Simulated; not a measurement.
Program: an electronic-structure code.

input.yaml

```yaml
accuracy: low
crystal:
  lattice:
    - [5.598689, 0.0, 0.0]
    - [0.0, 10.759791, 0.0]
    - [-2.589266, 0.0, 7.346982]
  atoms:
    - { symbol: Ca, position: [0.53833606, 0.01279335, 0.26111764] }
    - { symbol: Ca, position: [0.54176388, 0.51693291, 0.22606728] }
    - { symbol: Ca, position: [0.41682799, 0.96490876, 0.71679375] }
    - { symbol: Ca, position: [0.55001957, 0.47668347, 0.71504141] }
    - { symbol: Mo, position: [0.10398043, 0.73840792, 0.40088906] }
    - { symbol: Mo, position: [0.83768658, 0.23376619, 0.05727331] }
    - { symbol: Mo, position: [0.90430804, 0.24965219, 0.57691933] }
    - { symbol: Mo, position: [0.11384689, 0.75344893, 0.94613649] }
    - { symbol: F, position: [0.36840478, 0.89551457, 0.41977913] }
    - { symbol: F, position: [0.60131573, 0.37372077, 0.06942933] }
    - { symbol: F, position: [0.59495285, 0.13376305, 0.57478417] }
    - { symbol: F, position: [0.383462, 0.6419589, 0.98182721] }
    - { symbol: F, position: [0.37383518, 0.61485933, 0.5437064] }
    - { symbol: F, position: [0.6485401, 0.08221547, 0.98468148] }
    - { symbol: F, position: [0.53720865, 0.37656168, 0.46687594] }
    - { symbol: F, position: [0.36878046, 0.89460876, 0.011087] }
    - { symbol: F, position: [0.84623502, 0.87105881, 0.29552893] }
    - { symbol: F, position: [0.89448746, 0.58561065, 0.87598082] }
    - { symbol: F, position: [0.11348857, 0.09443747, 0.62872553] }
    - { symbol: F, position: [0.18663176, 0.18235748, 0.10432843] }
    - { symbol: F, position: [0.82334685, 0.63806823, 0.41184753] }
    - { symbol: F, position: [0.86814983, 0.86872789, 0.82666242] }
    - { symbol: F, position: [0.17895819, 0.3862789, 0.65302162] }
    - { symbol: F, position: [0.18314599, 0.64890634, 0.18109399] }
    - { symbol: F, position: [0.85193747, 0.15359746, 0.32784022] }
    - { symbol: F, position: [0.8074218, 0.29933331, 0.82914137] }
    - { symbol: F, position: [0.13776376, 0.7856452, 0.66250677] }
total_charge: 1
basis:
  ecutwfc: 420.0
kpoints:
  mp_grid: { grid: [2, 1, 2] }
hamiltonian:
  xc: pbe
scf:
  occupations: { method: fermi_dirac, width: 0.05 }
  lower_state_search: "off"
  max_iter: 54
md:
  timestep: 2
  n_steps: 25
  ensemble: nve
  temperature: 1920.0
  initial_velocities: maxwell_boltzmann
  seed: 559325
  temperature_schedule: [{ n_steps: 10, end_temperature: 100.0 }]
```

Run as:

```bash
$ dft run input.yaml --threads 2 --pin off --max-ram 5120MiB --backend cpu --events-out ev --progress --plain --runs-dir out
```

What does the program answer?

The input was rejected before any iteration.

```
Error: invalid value for `md.temperature_schedule`: only applies to ensemble: nvt_langevin, nvt_nose_hoover or npt_langevin, whose set-point it moves — drop it or switch ensemble
```

Run time: the PBE dynamics run behind this (27 atoms in its input) lasted 0.42 s of wall time on 2 threads of Intel Xeon Platinum 8259CL (Skylake/Cascade Lake), with a peak memory of 0.14 GiB. The host was shared with other jobs. The program was a development build.
